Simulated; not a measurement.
# The cluster Pb2O4: reading failed and doubtful runs

Aim: try 2 inputs for the cluster Pb2O4 as typed, read how each ends, and find what has to change.

The runs use an electronic-structure code, Gaussian basis; the settings change from run to run.

1 further run of the same task is left out (set aside as unsound or not needed). Runs told in other sessions of the task aren't counted.

**1. The relaxed structure**

The structure was relaxed beforehand with PBE-D4/def2-SVP. Pb takes a core potential in def2 sets; no spin-orbit term is included.

6 atoms, charge 0, spin multiplicity 1.

Atoms are counted from 1 here; the program's logs count them from 0.

Bond lengths: Pb1–O4 2.517 Å, Pb1–O5 2.161 Å, Pb1–O6 2.292 Å, Pb2–O3 2.539 Å, Pb2–O4 2.337 Å, Pb2–O5 2.110 Å, O3–O4 1.538 Å, O3–O6 1.375 Å. Angles: O4–Pb1–O5 77.0°, O4–Pb1–O6 58.5°, O5–Pb1–O6 94.8°, O3–Pb2–O4 36.5°, O3–Pb2–O5 88.0°, O4–Pb2–O5 82.1°, Pb2–O3–O4 64.6°, Pb2–O3–O6 118.1°, O4–O3–O6 107.8°, Pb1–O4–Pb2 90.6°, Pb1–O4–O3 86.9°, Pb2–O4–O3 78.9°, Pb1–O5–Pb2 107.9°, Pb1–O6–O3 100.4°.

**2. Input 1**

The input, in.yaml:

```yaml
crystal:
  periodic: [false, false, false]
  atoms:
    - {symbol: Pb, position_ang: [-1.416595, -0.633278, 0.881822]}
    - {symbol: Pb, position_ang: [1.743943, -0.678012, -0.508997]}
    - {symbol: O, position_ang: [0.156377, 1.302528, -0.552903]}
    - {symbol: O, position_ang: [0.613513, 0.853701, 0.845787]}
    - {symbol: O, position_ang: [0.094502, -1.895768, -0.009093]}
    - {symbol: O, position_ang: [-1.191740, 1.050819, -0.656616]}
basis:
  gaussian: {orbitals: def2-SVP, fitting: {mean_field: cc-pVTZ-jkfit}}
hamiltonian: {xc: {name: BHLYP}}
scf: {lower_state_search: full}
output: {forces: true}
```

Run with:

```console
dft run in.yaml --threads 4 --pin off --events-out ev --progress --plain --max-ram 4787MiB
```

Log:

```text
Functional definition: BHLYP
  name "BHLYP"
  cite "Becke, J. Chem. Phys. 98, 1372 (1993) doi:10.1063/1.464304"
  cite "Becke, Phys. Rev. A 38, 3098 (1988) doi:10.1103/PhysRevA.38.3098"
  cite "Lee, Yang & Parr, Phys. Rev. B 37, 785 (1988) doi:10.1103/PhysRevB.37.785"
  parameter a = 0.5
  exchange = (1 - a)*b88_x + a*exact_x
  correlation = lyp_c
Error: <dir> the basis set cc-pVTZ-JKFIT has no functions for Pb
```

It took 0.05 s on 4 threads of Arm Neoverse V2, shared host.

What is wrong: Refused before any calculation. The fitting set named has no entry for an element of this molecule. Cure: leave the fitting key out, or name a set that covers all elements and suits the basis.

**3. Input 2**

The input, in.yaml:

```yaml
crystal:
  periodic: [false, false, false]
  atoms:
    - {symbol: Pb, position_ang: [-1.416595, -0.633278, 0.881822]}
    - {symbol: Pb, position_ang: [1.743943, -0.678012, -0.508997]}
    - {symbol: O, position_ang: [0.156377, 1.302528, -0.552903]}
    - {symbol: O, position_ang: [0.613513, 0.853701, 0.845787]}
    - {symbol: O, position_ang: [0.094502, -1.895768, -0.009093]}
    - {symbol: O, position_ang: [-1.191740, 1.050819, -0.656616]}
basis:
  gaussian: {orbitals: def2-TZVPP, final_grid: {core_spheres: 5, valence_spheres: 4, degree: 11}}
hamiltonian: {xc: {name: wB97}}
smearing: {width: 0.1}
```

Same command.

Log:

```text
Error: YAML parse error: error: line 13 column 1: unknown field `smearing`, expected one of crystal, accuracy, basis, kpoints, hamiltonian, magnetization, projection, total_charge, correlation, batch, efield, external_charges, scf, relax, neb, saddle, md, ramp, phonons, dielectric, real_time, elastic, magnetic_configurations, gw, evaluate, workflow, output, checkpoint, execution
  --> <input>:13:1
   |
11 |   gaussian: {orbitals: def2-TZVPP, final_grid: {core_spheres: 5, …
12 | hamiltonian: {xc: {name: wB97}}
13 | smearing: {width: 0.1}
   | ^ unknown field `smearing`, expected one of crystal, accuracy, basis, kpoints, hamiltonian, magnetization, projection, total_charge, correlation, batch, efield, external_charges, scf, relax, neb, saddle, md, ramp, phonons, dielectric, real_time, elastic, magnetic_configurations, gw, evaluate, workflow, output, checkpoint, execution
```

Wall time 0.05 s (4 threads of Arm Neoverse V2, shared host).

**Diagnosis.** Refused before any calculation. The input holds a key that doesn't belong there. Cure: remove the key, or spell it as the input reference has it.

**4. Summary**

| input | level | ended | cause | time |
| --- | --- | --- | --- | --- |
| 1 | BHLYP/def2-SVP | refused | the fitting set named has no entry for an element of this molecule | 0.05 s |
| 2 | wB97/def2-TZVPP | refused | the input holds a key that doesn't belong there | 0.05 s |

2 refused. A refusal costs next to no computing time.
